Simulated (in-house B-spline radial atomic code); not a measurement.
# Ds³⁵⁺: binding energies from hole states

Aim: binding energies of the shells of Ds³⁵⁺, from runs with electrons taken out, set against the orbital energies of the parent.

The numbers are computed with in-house B-spline radial atomic code version 1 (Dirac-Hartree-Fock, average of configuration, Fermi nucleus, basis-set limit), except any that are marked as measured or tabulated.

### 1 What is computed

| Property | Result |
| --- | --- |
| element | darmstadtium (Z = 110) |
| charge | +35 |
| electrons | 75 |
| configuration | [Xe] 4f14 5d7 |
| Hamiltonian | Dirac-Coulomb |
| nucleus | Fermi, rms radius 6.052 fm |

Outer shells as boxes (Hund's rule):

[Xe] 4f14 5d7
```
[Xe] core
4f [↑↓][↑↓][↑↓][↑↓][↑↓][↑↓][↑↓]
5d [↑↓][↑↓][↑ ][↑ ][↑ ]
```

The boxes draw the filling by Hund's rule, which heavy ions in jj coupling don't follow; these runs average over all states of the configuration.

The run's settings:

```ini
Z = 110
electrons = 75.0
configuration = [Xe] 4f14 5d7
hamiltonian = dirac
method = hf
spin_polarised = False
nucleus = fermi
rms_radius = 6.0522139476378785
mass_number = 282
atomic_mass = 282.166174
speed_of_light = 137.035999084
```

From the earlier run of the reference: total energy -44482.498013 hartree. Levels, eight at most:

| orbital | occupation | energy (eV) | <r> (bohr) |
| --- | --- | --- | --- |
| 4d5/2 | 6 | -2527.03 | 0.2742 |
| 4f5/2 | 6 | -2038.63 | 0.2528 |
| 4f7/2 | 8 | -2005.18 | 0.2578 |
| 5s1/2 | 2 | -1747.41 | 0.4553 |
| 5p1/2 | 2 | -1633.38 | 0.4602 |
| 5p3/2 | 4 | -1415.49 | 0.5240 |
| 5d3/2 | 2.8 | -1245.13 | 0.5383 |
| 5d5/2 | 4.2 | -1210.06 | 0.5553 |

### 2 The 4f5/2 hole

In configurations, a minus sign after the shell means j = l − 1/2 and a plus sign j = l + 1/2; the count of electrons follows.

Changes to the settings of step 1:

```diff
@@ -1,4 +1,4 @@
 Z = 110
-electrons = 75.0
-configuration = [Xe] 4f14 5d7
+electrons = 74.0
+configuration = 1s2 2s2 2p6 3s2 3p6 3d10 4s2 4p6 4d10 4f-5 4f+8 5s2 5p6 5d7
 hamiltonian = dirac
```

Results of the run (chosen fields of its result record, rounded):

```text
{
  "status": "converged",
  "iterations": 9,
  "energy [hartree]": {"total": -44407.8730308, "kinetic": 62288.529766, "nuclear": -118636.650041, "coulomb": 12538.692157, "exact_exchange": -598.44491314},
  "breit [hartree]": {"gaunt": 82.22632, "retardation": -8.354986, "frequency_dependence": -2.360952},
  "qed [hartree]": {"self_energy": 78.63989, "uehling": -27.07435, "wichmann_kroll": 1.693447},
  "recoil [hartree]": 0.04313846,
  "total_with_corrections [hartree]": -44283.0605204,
  "orbitals [hartree, bohr; first row names the columns]": [
    ["name", "occ", "eps", "<r>"],
    ["1s1/2", 2.0, -6777.7872, 0.010168],
    ["2s1/2", 2.0, -1408.3927, 0.041709],
    ["2p1/2", 2.0, -1369.5375, 0.032588],
    ["2p3/2", 4.0, -1009.7786, 0.045581],
    ["3s1/2", 2.0, -411.30148, 0.11013],
    ["3p1/2", 2.0, -392.90099, 0.10208],
    ["3p3/2", 4.0, -305.51068, 0.12504],
    ["3d3/2", 4.0, -277.27439, 0.10678],
    ["3d5/2", 6.0, -262.18355, 0.11313],
    ["4s1/2", 2.0, -147.96487, 0.23509],
    ["4p1/2", 2.0, -139.03064, 0.23074],
    ["4p3/2", 4.0, -113.65334, 0.27073],
    ["4d3/2", 4.0, -99.783763, 0.26212],
    ["4d5/2", 6.0, -95.678358, 0.27274],
    ["4f5/2", 5.0, -77.821718, 0.25092],
    ["4f7/2", 8.0, -76.633489, 0.25579],
    ["5s1/2", 2.0, -66.326185, 0.45185],
    ["5p1/2", 2.0, -62.109866, 0.45638],
    ["5p3/2", 4.0, -53.929961, 0.5189],
    ["5d3/2", 2.8, -47.624657, 0.53189],
    ["5d5/2", 4.2, -46.310249, 0.54844]
  ],
  "sum_r [bohr^k]": {"-1": 1079.255, "1": 18.06705, "2": 7.095164},
  "energy_minus_base [hartree]": 74.6249824,
  "energy_minus_base_with_corrections [hartree]": 74.5979478
}
```

Wall time 0.96 s (1 thread, shared host).

energy_minus_base is the energy less that of the reference run.

### 3 The 4f7/2 hole

Changes to the settings of step 2:

```diff
@@ -2,3 +2,3 @@
 electrons = 74.0
-configuration = 1s2 2s2 2p6 3s2 3p6 3d10 4s2 4p6 4d10 4f-5 4f+8 5s2 5p6 5d7
+configuration = 1s2 2s2 2p6 3s2 3p6 3d10 4s2 4p6 4d10 4f-6 4f+7 5s2 5p6 5d7
 hamiltonian = dirac
```

Results of the run:

```text
{
  "status": "converged",
  "iterations": 9,
  "energy [hartree]": {"total": -44409.0894957, "kinetic": 62291.9703647, "nuclear": -118643.684721, "coulomb": 12541.1457844, "exact_exchange": -598.520923565},
  "breit [hartree]": {"gaunt": 82.25319, "retardation": -8.355001, "frequency_dependence": -2.36021},
  "qed [hartree]": {"self_energy": 78.63534, "uehling": -27.07417, "wichmann_kroll": 1.693436},
  "recoil [hartree]": 0.0431348,
  "total_with_corrections [hartree]": -44284.2537758,
  "orbitals [hartree, bohr; first row names the columns]": [
    ["name", "occ", "eps", "<r>"],
    ["1s1/2", 2.0, -6777.7214, 0.010168],
    ["2s1/2", 2.0, -1408.3239, 0.041709],
    ["2p1/2", 2.0, -1369.4709, 0.032589],
    ["2p3/2", 4.0, -1009.7074, 0.045581],
    ["3s1/2", 2.0, -411.24374, 0.11013],
    ["3p1/2", 2.0, -392.89574, 0.10209],
    ["3p3/2", 4.0, -305.41886, 0.12503],
    ["3d3/2", 4.0, -277.33361, 0.10684],
    ["3d5/2", 6.0, -262.04199, 0.11311],
    ["4s1/2", 2.0, -147.94123, 0.23511],
    ["4p1/2", 2.0, -139.10651, 0.23075],
    ["4p3/2", 4.0, -113.59567, 0.27078],
    ["4d3/2", 4.0, -99.933261, 0.26204],
    ["4d5/2", 6.0, -95.553807, 0.27287],
    ["4f5/2", 6.0, -77.862181, 0.25092],
    ["4f7/2", 7.0, -76.567242, 0.2559],
    ["5s1/2", 2.0, -66.320312, 0.45188],
    ["5p1/2", 2.0, -62.117928, 0.45635],
    ["5p3/2", 4.0, -53.921015, 0.51898],
    ["5d3/2", 2.8, -47.635286, 0.53182],
    ["5d5/2", 4.2, -46.296422, 0.54858]
  ],
  "sum_r [bohr^k]": {"-1": 1079.319, "1": 18.06438, "2": 7.094206},
  "energy_minus_base [hartree]": 73.4085175,
  "energy_minus_base_with_corrections [hartree]": 73.4046924
}
```

Wall time 0.96 s (1 thread, shared host).

### 4 The 5s hole

Changes to the settings of step 3:

```diff
@@ -2,3 +2,3 @@
 electrons = 74.0
-configuration = 1s2 2s2 2p6 3s2 3p6 3d10 4s2 4p6 4d10 4f-6 4f+7 5s2 5p6 5d7
+configuration = 1s2 2s2 2p6 3s2 3p6 3d10 4s2 4p6 4d10 4f14 5s1 5p6 5d7
 hamiltonian = dirac
```

Results of the run:

```text
{
  "status": "converged",
  "iterations": 9,
  "energy [hartree]": {"total": -44418.3362595, "kinetic": 62262.3384311, "nuclear": -118679.556024, "coulomb": 12599.0940473, "exact_exchange": -600.212713996},
  "breit [hartree]": {"gaunt": 82.1667, "retardation": -8.343939, "frequency_dependence": -2.360925},
  "qed [hartree]": {"self_energy": 78.51091, "uehling": -27.02839, "wichmann_kroll": 1.690832},
  "recoil [hartree]": 0.04309432,
  "total_with_corrections [hartree]": -44293.657986,
  "orbitals [hartree, bohr; first row names the columns]": [
    ["name", "occ", "eps", "<r>"],
    ["1s1/2", 2.0, -6777.0232, 0.010168],
    ["2s1/2", 2.0, -1407.3601, 0.041707],
    ["2p1/2", 2.0, -1368.5888, 0.032585],
    ["2p3/2", 4.0, -1008.7455, 0.045576],
    ["3s1/2", 2.0, -410.09121, 0.11015],
    ["3p1/2", 2.0, -391.76527, 0.10209],
    ["3p3/2", 4.0, -304.33112, 0.12506],
    ["3d3/2", 4.0, -276.19544, 0.10684],
    ["3d5/2", 6.0, -260.98602, 0.11315],
    ["4s1/2", 2.0, -147.05723, 0.23576],
    ["4p1/2", 2.0, -138.23011, 0.23121],
    ["4p3/2", 4.0, -112.90752, 0.27134],
    ["4d3/2", 4.0, -99.171136, 0.26288],
    ["4d5/2", 6.0, -94.939204, 0.27369],
    ["4f5/2", 6.0, -77.021625, 0.25225],
    ["4f7/2", 8.0, -75.786552, 0.25724],
    ["5s1/2", 1.0, -66.08122, 0.45317],
    ["5p1/2", 2.0, -61.654967, 0.45828],
    ["5p3/2", 4.0, -53.570754, 0.52157],
    ["5d3/2", 2.8, -47.383272, 0.53444],
    ["5d5/2", 4.2, -46.071287, 0.55117]
  ],
  "sum_r [bohr^k]": {"-1": 1079.643, "1": 17.93398, "2": 6.999174},
  "energy_minus_base [hartree]": 64.1617537,
  "energy_minus_base_with_corrections [hartree]": 64.0004822
}
```

It took 0.97 s on 1 thread, shared host.

### 5 The 5p1/2 hole

Changes to the settings of step 4:

```diff
@@ -2,3 +2,3 @@
 electrons = 74.0
-configuration = 1s2 2s2 2p6 3s2 3p6 3d10 4s2 4p6 4d10 4f14 5s1 5p6 5d7
+configuration = 1s2 2s2 2p6 3s2 3p6 3d10 4s2 4p6 4d10 4f14 5s2 5p-1 5p+4 5d7
 hamiltonian = dirac
```

Results of the run:

```text
{
  "status": "converged",
  "iterations": 9,
  "energy [hartree]": {"total": -44422.5278289, "kinetic": 62268.2383884, "nuclear": -118689.857993, "coulomb": 12599.7129783, "exact_exchange": -600.621202176},
  "breit [hartree]": {"gaunt": 82.11802, "retardation": -8.342166, "frequency_dependence": -2.36461},
  "qed [hartree]": {"self_energy": 78.59708, "uehling": -27.05906, "wichmann_kroll": 1.692327},
  "recoil [hartree]": 0.04323044,
  "total_with_corrections [hartree]": -44297.8430029,
  "orbitals [hartree, bohr; first row names the columns]": [
    ["name", "occ", "eps", "<r>"],
    ["1s1/2", 2.0, -6777.1202, 0.010168],
    ["2s1/2", 2.0, -1407.4039, 0.041705],
    ["2p1/2", 2.0, -1368.5711, 0.032586],
    ["2p3/2", 4.0, -1008.7625, 0.045576],
    ["3s1/2", 2.0, -410.11533, 0.11013],
    ["3p1/2", 2.0, -391.72118, 0.1021],
    ["3p3/2", 4.0, -304.32782, 0.12506],
    ["3d3/2", 4.0, -276.17798, 0.10683],
    ["3d5/2", 6.0, -260.97839, 0.11315],
    ["4s1/2", 2.0, -147.09415, 0.23551],
    ["4p1/2", 2.0, -138.15886, 0.23147],
    ["4p3/2", 4.0, -112.9095, 0.27142],
    ["4d3/2", 4.0, -99.136736, 0.2628],
    ["4d5/2", 6.0, -94.932608, 0.27374],
    ["4f5/2", 6.0, -76.995362, 0.25221],
    ["4f7/2", 8.0, -75.773685, 0.25727],
    ["5s1/2", 2.0, -65.845155, 0.4536],
    ["5p1/2", 1.0, -61.868752, 0.45783],
    ["5p3/2", 4.0, -53.660493, 0.52107],
    ["5d3/2", 2.8, -47.278362, 0.53517],
    ["5d5/2", 4.2, -46.095325, 0.55094]
  ],
  "sum_r [bohr^k]": {"-1": 1079.738, "1": 17.92864, "2": 6.992778},
  "energy_minus_base [hartree]": 59.9701843,
  "energy_minus_base_with_corrections [hartree]": 59.8154654
}
```

Wall time 0.96 s (1 thread, shared host).

### 6 The 5p3/2 hole

Changes to the settings of step 5:

```diff
@@ -2,3 +2,3 @@
 electrons = 74.0
-configuration = 1s2 2s2 2p6 3s2 3p6 3d10 4s2 4p6 4d10 4f14 5s2 5p-1 5p+4 5d7
+configuration = 1s2 2s2 2p6 3s2 3p6 3d10 4s2 4p6 4d10 4f14 5s2 5p-2 5p+3 5d7
 hamiltonian = dirac
```

Results of the run:

```text
{
  "status": "converged",
  "iterations": 9,
  "energy [hartree]": {"total": -44430.5172551, "kinetic": 62303.6782303, "nuclear": -118747.03304, "coulomb": 12613.9003619, "exact_exchange": -601.062807175},
  "breit [hartree]": {"gaunt": 82.19147, "retardation": -8.342453, "frequency_dependence": -2.347924},
  "qed [hartree]": {"self_energy": 78.60915, "uehling": -27.0719, "wichmann_kroll": 1.693265},
  "recoil [hartree]": 0.04309754,
  "total_with_corrections [hartree]": -44305.742555,
  "orbitals [hartree, bohr; first row names the columns]": [
    ["name", "occ", "eps", "<r>"],
    ["1s1/2", 2.0, -6776.7291, 0.010168],
    ["2s1/2", 2.0, -1407.1418, 0.041706],
    ["2p1/2", 2.0, -1368.3464, 0.032586],
    ["2p3/2", 4.0, -1008.4962, 0.045577],
    ["3s1/2", 2.0, -409.88717, 0.11014],
    ["3p1/2", 2.0, -391.5393, 0.10209],
    ["3p3/2", 4.0, -304.09287, 0.12508],
    ["3d3/2", 4.0, -275.96689, 0.10684],
    ["3d5/2", 6.0, -260.75369, 0.11316],
    ["4s1/2", 2.0, -146.89072, 0.23559],
    ["4p1/2", 2.0, -138.03267, 0.23125],
    ["4p3/2", 4.0, -112.69938, 0.27187],
    ["4d3/2", 4.0, -98.977907, 0.26302],
    ["4d5/2", 6.0, -94.741417, 0.27385],
    ["4f5/2", 6.0, -76.821372, 0.25241],
    ["4f7/2", 8.0, -75.583311, 0.25739],
    ["5s1/2", 2.0, -65.768437, 0.45351],
    ["5p1/2", 2.0, -61.666646, 0.45841],
    ["5p3/2", 3.0, -53.597458, 0.52113],
    ["5d3/2", 2.8, -47.310452, 0.53492],
    ["5d5/2", 4.2, -45.93213, 0.55196]
  ],
  "sum_r [bohr^k]": {"-1": 1080.258, "1": 17.87553, "2": 6.934106},
  "energy_minus_base [hartree]": 51.9807581,
  "energy_minus_base_with_corrections [hartree]": 51.9159133
}
```

It took 0.98 s on 1 thread, shared host.

### 7 The 5d hole

Changes to the settings of step 6:

```diff
@@ -2,3 +2,3 @@
 electrons = 74.0
-configuration = 1s2 2s2 2p6 3s2 3p6 3d10 4s2 4p6 4d10 4f14 5s2 5p-2 5p+3 5d7
+configuration = 1s2 2s2 2p6 3s2 3p6 3d10 4s2 4p6 4d10 4f14 5s2 5p6 5d6
 hamiltonian = dirac
```

Results of the run:

```text
{
  "status": "converged",
  "iterations": 9,
  "energy [hartree]": {"total": -44437.5474077, "kinetic": 62313.0746771, "nuclear": -118767.145425, "coulomb": 12618.7704853, "exact_exchange": -602.247144835},
  "breit [hartree]": {"gaunt": 82.22954, "retardation": -8.350272, "frequency_dependence": -2.358629},
  "qed [hartree]": {"self_energy": 78.6244, "uehling": -27.07168, "wichmann_kroll": 1.693279},
  "recoil [hartree]": 0.04311471,
  "total_with_corrections [hartree]": -44312.737658,
  "orbitals [hartree, bohr; first row names the columns]": [
    ["name", "occ", "eps", "<r>"],
    ["1s1/2", 2.0, -6776.5717, 0.010168],
    ["2s1/2", 2.0, -1407.0709, 0.041706],
    ["2p1/2", 2.0, -1368.2469, 0.032586],
    ["2p3/2", 4.0, -1008.4374, 0.045577],
    ["3s1/2", 2.0, -409.84103, 0.11014],
    ["3p1/2", 2.0, -391.48192, 0.10209],
    ["3p3/2", 4.0, -304.0524, 0.12506],
    ["3d3/2", 4.0, -275.9081, 0.10684],
    ["3d5/2", 6.0, -260.6996, 0.11316],
    ["4s1/2", 2.0, -146.85085, 0.23556],
    ["4p1/2", 2.0, -137.96992, 0.23126],
    ["4p3/2", 4.0, -112.6713, 0.27156],
    ["4d3/2", 4.0, -98.907983, 0.26306],
    ["4d5/2", 6.0, -94.682062, 0.2739],
    ["4f5/2", 6.0, -76.759501, 0.25242],
    ["4f7/2", 8.0, -75.526189, 0.25743],
    ["5s1/2", 2.0, -65.82516, 0.45381],
    ["5p1/2", 2.0, -61.607648, 0.45851],
    ["5p3/2", 4.0, -53.516534, 0.52159],
    ["5d3/2", 2.4, -47.293771, 0.53511],
    ["5d5/2", 3.6, -45.987599, 0.55184]
  ],
  "sum_r [bohr^k]": {"-1": 1080.441, "1": 17.85357, "2": 6.905363},
  "energy_minus_base [hartree]": 44.9506055,
  "energy_minus_base_with_corrections [hartree]": 44.9208102
}
```

Run time: 0.97 s. Hardware: 1 thread, shared host.

Radial density 4πr²n(r) and radial functions P(r) = rR(r):

| r (bohr) | 4πr²n | 5p3/2 | 5d5/2 |
| --- | --- | --- | --- |
| 0.00107 | 70.20 | 0.0081 | 0.0001 |
| 0.00159 | 101.7 | 0.0162 | 0.0002 |
| 0.00236 | 138.7 | 0.0320 | 0.0005 |
| 0.00350 | 174.0 | 0.0616 | 0.0015 |
| 0.00520 | 194.8 | 0.1152 | 0.0046 |
| 0.00771 | 189.9 | 0.2044 | 0.0130 |
| 0.0114 | 169.1 | 0.3342 | 0.0354 |
| 0.0170 | 171.0 | 0.4856 | 0.0920 |
| 0.0252 | 209.9 | 0.5584 | 0.2136 |
| 0.0374 | 215.2 | 0.3742 | 0.4286 |
| 0.0555 | 182.8 | -0.1786 | 0.6757 |
| 0.0823 | 218.8 | -0.7278 | 0.6749 |
| 0.122 | 183.9 | -0.3759 | 0.0515 |
| 0.181 | 156.0 | 0.8116 | -0.8713 |
| 0.269 | 145.5 | 0.6964 | -0.6560 |
| 0.399 | 62.04 | -1.1456 | 0.9560 |
| 0.591 | 33.77 | -1.5795 | 1.5889 |
| 0.877 | 3.408 | -0.4825 | 0.6301 |
| 1.30 | 0.02146 | -0.0302 | 0.0578 |
| 1.93 | 2.531e-06 | -0.0002 | 0.0007 |

Clear maxima of the radial density (full grid of the record): 0.0063, 0.031, 0.10, 0.22 bohr.

### 8 Binding energies

| hole | ΔSCF (eV) | with Breit, QED, recoil (eV) | −ε of the parent (eV) | −ε less ΔSCF (eV) |
| --- | --- | --- | --- | --- |
| 4f5/2 | 2030.65 | 2029.91 | 2038.63 | 7.98 |
| 4f7/2 | 1997.55 | 1997.44 | 2005.18 | 7.63 |
| 5s | 1745.93 | 1741.54 | 1747.41 | 1.48 |
| 5p1/2 | 1631.87 | 1627.66 | 1633.38 | 1.51 |
| 5p3/2 | 1414.47 | 1412.70 | 1415.49 | 1.02 |
| 5d | 1223.17 | 1222.36 | - | - |

Relaxation of the remaining electrons brings each binding energy under −ε, by 8.0 eV for 4f5/2 and 1.02 eV for 5p3/2. The spin-orbit splitting of the 4f hole is 32.47 eV with those corrections. A dash stands where an open shell is averaged over j, so that no single parent level belongs to the hole. Values are for the free ion, measured from the vacuum level.
